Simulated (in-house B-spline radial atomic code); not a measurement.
**Ds¹³⁺: excited configurations**

How much energy does it take to promote electrons of Ds¹³⁺ to other shells? Each configuration is solved by itself and compared with the reference.

Method: Dirac-Hartree-Fock, average of configuration, Fermi nucleus, basis-set limit. Code: in-house B-spline radial atomic code version 1.

## (1) Starting point

* element: darmstadtium (Z = 110)
* charge: +13
* electrons: 97
* configuration: [Rn] 5f11
* Hamiltonian: Dirac-Coulomb
* nucleus: Fermi, rms radius 6.052 fm

Outer shells as boxes (Hund's rule):

[Rn] 5f11
```
[Rn] core
5f [↑↓][↑↓][↑↓][↑↓][↑ ][↑ ][↑ ]
```

The boxes draw the filling by Hund's rule, which heavy ions in jj coupling don't follow; these runs average over all states of the configuration.

Settings of the run:

```ini
Z = 110
electrons = 97.0
configuration = [Rn] 5f11
hamiltonian = dirac
method = hf
spin_polarised = False
nucleus = fermi
rms_radius = 6.0522139476378785
mass_number = 282
atomic_mass = 282.166174
speed_of_light = 137.035999084
```

From the earlier run of the reference: total energy -44986.828667 hartree. Levels, eight at most:

```tsv
orbital	occupation	energy (eV)	<r> (bohr)
5p3/2	4	-684.83	0.5596
5d3/2	4	-522.23	0.5930
5d5/2	6	-493.74	0.6166
6s1/2	2	-353.04	0.9315
6p1/2	2	-308.24	0.9754
5f5/2	4.71429	-301.88	0.6985
5f7/2	6.28571	-295.85	0.7120
6p3/2	4	-257.90	1.131
```

## (2) Run with [Xe] 4f14 5d9 5f11 6s2 6p6 10f1

The settings differ from step 1 so:

```diff
@@ -2,3 +2,3 @@
 electrons = 97.0
-configuration = [Rn] 5f11
+configuration = [Xe] 4f14 5d9 5f11 6s2 6p6 10f1
 hamiltonian = dirac
```

Results of the run (chosen fields of its result record, rounded):

```text
{
  "status": "converged",
  "iterations": 10,
  "energy [hartree]": {"total": -44969.7769339, "kinetic": 62863.2642094, "nuclear": -122381.267524, "coulomb": 15186.2522102, "exact_exchange": -638.025828936},
  "breit [hartree]": {"gaunt": 82.55253, "retardation": -8.402563, "frequency_dependence": -2.356272},
  "qed [hartree]": {"self_energy": 78.65379, "uehling": -27.08349, "wichmann_kroll": 1.693983},
  "recoil [hartree]": 0.04332322,
  "total_with_corrections [hartree]": -44844.675631,
  "orbitals [hartree, bohr; first row names the columns]": [
    ["name", "occ", "eps", "<r>"],
    ["1s1/2", 2.0, -6743.8166, 0.010168],
    ["2s1/2", 2.0, -1374.4003, 0.041708],
    ["2p1/2", 2.0, -1335.5614, 0.032587],
    ["2p3/2", 4.0, -975.77126, 0.04558],
    ["3s1/2", 2.0, -377.51112, 0.11022],
    ["3p1/2", 2.0, -359.10893, 0.10217],
    ["3p3/2", 4.0, -271.85672, 0.12524],
    ["3d3/2", 4.0, -243.59069, 0.107],
    ["3d5/2", 6.0, -228.41926, 0.11335],
    ["4s1/2", 2.0, -115.70634, 0.23667],
    ["4p1/2", 2.0, -106.79276, 0.23249],
    ["4p3/2", 4.0, -81.866551, 0.27388],
    ["4d3/2", 4.0, -68.037215, 0.26599],
    ["4d5/2", 6.0, -63.908139, 0.27729],
    ["5s1/2", 2.0, -37.258055, 0.47057],
    ["5p1/2", 2.0, -33.218625, 0.47915],
    ["5p3/2", 4.0, -26.129622, 0.55747],
    ["4f5/2", 6.0, -45.799013, 0.2568],
    ["4f7/2", 8.0, -44.608171, 0.26206],
    ["5d3/2", 3.6, -20.183685, 0.58929],
    ["5d5/2", 5.4, -19.125149, 0.61231],
    ["5f5/2", 4.7143, -12.000869, 0.68868],
    ["5f7/2", 6.2857, -11.771873, 0.70142],
    ["6s1/2", 2.0, -13.757361, 0.92051],
    ["6p1/2", 2.0, -12.081505, 0.96173],
    ["6p3/2", 4.0, -10.152982, 1.1109],
    ["10f5/2", 0.42857, -1.3764846, 7.238],
    ["10f7/2", 0.57143, -1.3708608, 7.27]
  ],
  "sum_r [bohr^k]": {"-1": 1113.297, "1": 43.46126, "2": 83.38368},
  "energy_minus_base [hartree]": 17.0517336,
  "energy_minus_base_with_corrections [hartree]": 17.0392238
}
```

It took 1.6 s on 1 thread, shared host.

energy_minus_base is the energy less that of the reference run.

## (3) [Rn] 5f10 9f1

The settings differ from step 2 so:

```diff
@@ -2,3 +2,3 @@
 electrons = 97.0
-configuration = [Xe] 4f14 5d9 5f11 6s2 6p6 10f1
+configuration = [Rn] 5f10 9f1
 hamiltonian = dirac
```

Results of the run:

```text
{
  "status": "converged",
  "iterations": 10,
  "energy [hartree]": {"total": -44977.7307366, "kinetic": 62871.9300426, "nuclear": -122412.840293, "coulomb": 15202.3680928, "exact_exchange": -639.188578811},
  "breit [hartree]": {"gaunt": 82.57826, "retardation": -8.406661, "frequency_dependence": -2.356439},
  "qed [hartree]": {"self_energy": 78.65335, "uehling": -27.08281, "wichmann_kroll": 1.693941},
  "recoil [hartree]": 0.0433125,
  "total_with_corrections [hartree]": -44852.607774,
  "orbitals [hartree, bohr; first row names the columns]": [
    ["name", "occ", "eps", "<r>"],
    ["1s1/2", 2.0, -6743.5232, 0.010168],
    ["2s1/2", 2.0, -1374.1307, 0.041709],
    ["2p1/2", 2.0, -1335.2833, 0.032588],
    ["2p3/2", 4.0, -975.50855, 0.045582],
    ["3s1/2", 2.0, -377.31512, 0.11023],
    ["3p1/2", 2.0, -358.90654, 0.10218],
    ["3p3/2", 4.0, -271.66571, 0.12525],
    ["3d3/2", 4.0, -243.39024, 0.10701],
    ["3d5/2", 6.0, -228.22305, 0.11335],
    ["4s1/2", 2.0, -115.53677, 0.23668],
    ["4p1/2", 2.0, -106.62449, 0.23249],
    ["4p3/2", 4.0, -81.698099, 0.2739],
    ["4d3/2", 4.0, -67.874575, 0.26574],
    ["4d5/2", 6.0, -63.746178, 0.27701],
    ["5s1/2", 2.0, -37.145622, 0.47097],
    ["5p1/2", 2.0, -33.121731, 0.47963],
    ["5p3/2", 4.0, -26.051007, 0.55797],
    ["4f5/2", 6.0, -45.625828, 0.25688],
    ["4f7/2", 8.0, -44.435277, 0.26214],
    ["5d3/2", 4.0, -20.044689, 0.59028],
    ["5d5/2", 6.0, -18.98732, 0.61348],
    ["6s1/2", 2.0, -13.684143, 0.92167],
    ["6p1/2", 2.0, -12.010438, 0.96309],
    ["6p3/2", 4.0, -10.089217, 1.1127],
    ["5f5/2", 4.2857, -11.924942, 0.68996],
    ["5f7/2", 5.7143, -11.698118, 0.70279],
    ["9f5/2", 0.42857, -1.7736753, 5.5342],
    ["9f7/2", 0.57143, -1.765485, 5.5626]
  ],
  "sum_r [bohr^k]": {"-1": 1113.584, "1": 41.7011, "2": 58.87713},
  "energy_minus_base [hartree]": 9.09793083,
  "energy_minus_base_with_corrections [hartree]": 9.10708082
}
```

It took 1.5 s on 1 thread, shared host.

## (4) Run with [Xe] 4f13 5d10 5f11 6s2 6p6 6g1

The settings differ from step 3 so:

```diff
@@ -2,3 +2,3 @@
 electrons = 97.0
-configuration = [Rn] 5f10 9f1
+configuration = [Xe] 4f13 5d10 5f11 6s2 6p6 6g1
 hamiltonian = dirac
```

Results of the run:

```text
{
  "status": "converged",
  "iterations": 10,
  "energy [hartree]": {"total": -44946.7989293, "kinetic": 62846.3935375, "nuclear": -122308.295355, "coulomb": 15150.8048795, "exact_exchange": -635.701990766},
  "breit [hartree]": {"gaunt": 82.56195, "retardation": -8.40703, "frequency_dependence": -2.357953},
  "qed [hartree]": {"self_energy": 78.66623, "uehling": -27.08614, "wichmann_kroll": 1.694149},
  "recoil [hartree]": 0.04332397,
  "total_with_corrections [hartree]": -44821.6843942,
  "orbitals [hartree, bohr; first row names the columns]": [
    ["name", "occ", "eps", "<r>"],
    ["1s1/2", 2.0, -6744.5084, 0.010168],
    ["2s1/2", 2.0, -1375.1875, 0.04171],
    ["2p1/2", 2.0, -1336.3218, 0.032589],
    ["2p3/2", 4.0, -976.57441, 0.045584],
    ["3s1/2", 2.0, -378.42723, 0.11021],
    ["3p1/2", 2.0, -360.01494, 0.10217],
    ["3p3/2", 4.0, -272.75174, 0.12521],
    ["3d3/2", 4.0, -244.48119, 0.10697],
    ["3d5/2", 6.0, -229.31181, 0.11331],
    ["4s1/2", 2.0, -116.30259, 0.23621],
    ["4p1/2", 2.0, -107.39185, 0.23198],
    ["4p3/2", 4.0, -82.313612, 0.27307],
    ["4d3/2", 4.0, -68.493327, 0.26472],
    ["4d5/2", 6.0, -64.328245, 0.27588],
    ["5s1/2", 2.0, -37.263853, 0.46854],
    ["5p1/2", 2.0, -33.2319, 0.47686],
    ["5p3/2", 4.0, -26.052069, 0.55461],
    ["4f5/2", 5.5714, -46.374139, 0.25463],
    ["4f7/2", 7.4286, -45.168589, 0.25977],
    ["5d3/2", 4.0, -20.034552, 0.58572],
    ["5d5/2", 6.0, -18.955764, 0.60877],
    ["5f5/2", 4.7143, -11.82165, 0.68261],
    ["5f7/2", 6.2857, -11.586883, 0.69547],
    ["6s1/2", 2.0, -13.497904, 0.91844],
    ["6p1/2", 2.0, -11.820521, 0.95967],
    ["6p3/2", 4.0, -9.8901375, 1.1102],
    ["6g7/2", 0.44444, -3.3523836, 2.3059],
    ["6g9/2", 0.55556, -3.3464099, 2.3116]
  ],
  "sum_r [bohr^k]": {"-1": 1112.634, "1": 38.67607, "2": 30.76047},
  "energy_minus_base [hartree]": 40.0297382,
  "energy_minus_base_with_corrections [hartree]": 40.0304607
}
```

It took 1.7 s on 1 thread, shared host.

## (5) Run with [Xe] 4f14 5d9 5f11 6s2 6p6 7d1

The settings differ from step 4 so:

```diff
@@ -2,3 +2,3 @@
 electrons = 97.0
-configuration = [Xe] 4f13 5d10 5f11 6s2 6p6 6g1
+configuration = [Xe] 4f14 5d9 5f11 6s2 6p6 7d1
 hamiltonian = dirac
```

Results of the run:

```text
{
  "status": "converged",
  "iterations": 10,
  "energy [hartree]": {"total": -44972.7676693, "kinetic": 62866.2089783, "nuclear": -122418.000693, "coulomb": 15217.1368593, "exact_exchange": -638.112814423},
  "breit [hartree]": {"gaunt": 82.55447, "retardation": -8.402915, "frequency_dependence": -2.356248},
  "qed [hartree]": {"self_energy": 78.65346, "uehling": -27.08335, "wichmann_kroll": 1.693974},
  "recoil [hartree]": 0.0433272,
  "total_with_corrections [hartree]": -44847.6649505,
  "orbitals [hartree, bohr; first row names the columns]": [
    ["name", "occ", "eps", "<r>"],
    ["1s1/2", 2.0, -6743.4813, 0.010168],
    ["2s1/2", 2.0, -1374.0657, 0.041708],
    ["2p1/2", 2.0, -1335.2263, 0.032588],
    ["2p3/2", 4.0, -975.43707, 0.045581],
    ["3s1/2", 2.0, -377.182, 0.11022],
    ["3p1/2", 2.0, -358.77931, 0.10217],
    ["3p3/2", 4.0, -271.52829, 0.12524],
    ["3d3/2", 4.0, -243.26139, 0.107],
    ["3d5/2", 6.0, -228.09034, 0.11335],
    ["4s1/2", 2.0, -115.38152, 0.23668],
    ["4p1/2", 2.0, -106.468, 0.23249],
    ["4p3/2", 4.0, -81.542588, 0.27389],
    ["4d3/2", 4.0, -67.713551, 0.26599],
    ["4d5/2", 6.0, -63.584741, 0.2773],
    ["5s1/2", 2.0, -36.939893, 0.47061],
    ["5p1/2", 2.0, -32.900992, 0.47919],
    ["5p3/2", 4.0, -25.813626, 0.55755],
    ["4f5/2", 6.0, -45.474635, 0.25682],
    ["4f7/2", 8.0, -44.283904, 0.26208],
    ["5d3/2", 3.6, -19.869039, 0.58942],
    ["5d5/2", 5.4, -18.81116, 0.61247],
    ["5f5/2", 4.7143, -11.688593, 0.68931],
    ["5f7/2", 6.2857, -11.459972, 0.70211],
    ["6s1/2", 2.0, -13.456228, 0.92134],
    ["6p1/2", 2.0, -11.783647, 0.96269],
    ["6p3/2", 4.0, -9.8617676, 1.1126],
    ["7d3/2", 0.4, -4.4217918, 2.2414],
    ["7d5/2", 0.6, -4.3269057, 2.2941]
  ],
  "sum_r [bohr^k]": {"-1": 1113.631, "1": 38.4976, "2": 30.20201},
  "energy_minus_base [hartree]": 14.0609981,
  "energy_minus_base_with_corrections [hartree]": 14.0499043
}
```

Wall time 1.5 s (1 thread, shared host).

## (6) Run with [Rn] 5f10 7f1

The settings differ from step 5 so:

```diff
@@ -2,3 +2,3 @@
 electrons = 97.0
-configuration = [Xe] 4f14 5d9 5f11 6s2 6p6 7d1
+configuration = [Rn] 5f10 7f1
 hamiltonian = dirac
```

Results of the run:

```text
{
  "status": "converged",
  "iterations": 9,
  "energy [hartree]": {"total": -44979.3116313, "kinetic": 62873.3933445, "nuclear": -122434.884541, "coulomb": 15221.4116148, "exact_exchange": -639.23205012},
  "breit [hartree]": {"gaunt": 82.57793, "retardation": -8.406634, "frequency_dependence": -2.356396},
  "qed [hartree]": {"self_energy": 78.65305, "uehling": -27.08273, "wichmann_kroll": 1.693936},
  "recoil [hartree]": 0.04331484,
  "total_with_corrections [hartree]": -44854.1891541,
  "orbitals [hartree, bohr; first row names the columns]": [
    ["name", "occ", "eps", "<r>"],
    ["1s1/2", 2.0, -6743.322, 0.010168],
    ["2s1/2", 2.0, -1373.9279, 0.041709],
    ["2p1/2", 2.0, -1335.0809, 0.032588],
    ["2p3/2", 4.0, -975.30561, 0.045582],
    ["3s1/2", 2.0, -377.11138, 0.11023],
    ["3p1/2", 2.0, -358.70287, 0.10218],
    ["3p3/2", 4.0, -271.46222, 0.12525],
    ["3d3/2", 4.0, -243.18674, 0.10701],
    ["3d5/2", 6.0, -228.01955, 0.11335],
    ["4s1/2", 2.0, -115.33519, 0.23668],
    ["4p1/2", 2.0, -106.4229, 0.2325],
    ["4p3/2", 4.0, -81.497312, 0.27391],
    ["4d3/2", 4.0, -67.673736, 0.26574],
    ["4d5/2", 6.0, -63.545537, 0.27702],
    ["5s1/2", 2.0, -36.948674, 0.47101],
    ["5p1/2", 2.0, -32.925152, 0.47966],
    ["5p3/2", 4.0, -25.856018, 0.55804],
    ["4f5/2", 6.0, -45.424907, 0.25689],
    ["4f7/2", 8.0, -44.23445, 0.26215],
    ["5d3/2", 4.0, -19.850616, 0.59038],
    ["5d5/2", 6.0, -18.793685, 0.6136],
    ["6s1/2", 2.0, -13.497324, 0.92227],
    ["6p1/2", 2.0, -11.825439, 0.96388],
    ["6p3/2", 4.0, -9.9091988, 1.114],
    ["5f5/2", 4.2857, -11.733328, 0.69027],
    ["5f7/2", 5.7143, -11.506774, 0.70312],
    ["7f5/2", 0.42857, -3.3621536, 2.7507],
    ["7f7/2", 0.57143, -3.3416222, 2.7717]
  ],
  "sum_r [bohr^k]": {"-1": 1113.784, "1": 38.9264, "2": 32.93036},
  "energy_minus_base [hartree]": 7.51703609,
  "energy_minus_base_with_corrections [hartree]": 7.52570074
}
```

Wall time 1.5 s (1 thread, shared host).

## (7) All configurations in order

| net move | configuration | energy above the reference (eV) | with Breit, QED, recoil (eV) | largest <r> (bohr) |
| --- | --- | --- | --- | --- |
| 5f → 7f | [Rn] 5f10 7f1 | 204.55 | 204.78 | 2.77 |
| 5f → 9f | [Rn] 5f10 9f1 | 247.57 | 247.82 | 5.56 |
| 5d → 7d | [Xe] 4f14 5d9 5f11 6s2 6p6 7d1 | 382.62 | 382.32 | 2.29 |
| 5d → 10f | [Xe] 4f14 5d9 5f11 6s2 6p6 10f1 | 464.00 | 463.66 | 7.27 |
| 4f → 6g | [Xe] 4f13 5d10 5f11 6s2 6p6 6g1 | 1089.26 | 1089.28 | 2.31 |

Quantum defects of the promoted electron, δ = n − ζ/√(−2ε) with ζ = 14 and ε its orbital energy in hartree:

| promotion | δ |
| --- | --- |
| 5f → 7f | 1.592 |
| 5f → 9f | 1.557 |
| 5d → 7d | 2.262 |
| 5d → 10f | 1.552 |

The energies run from 204.55 eV (5f → 7f) to 1089.26 eV (4f → 6g). Koopmans' estimate of the ionisation threshold is 257.90 eV; 3 configurations exceed it by over 2 % and could autoionise. Two partly filled shells share a symmetry and can mix in the average, which may lower the energy, for: 5f → 7f; 5f → 9f; 5d → 7d; 5d → 10f; 4f → 6g. These are averages over configurations, without correlation, not spectroscopic levels.
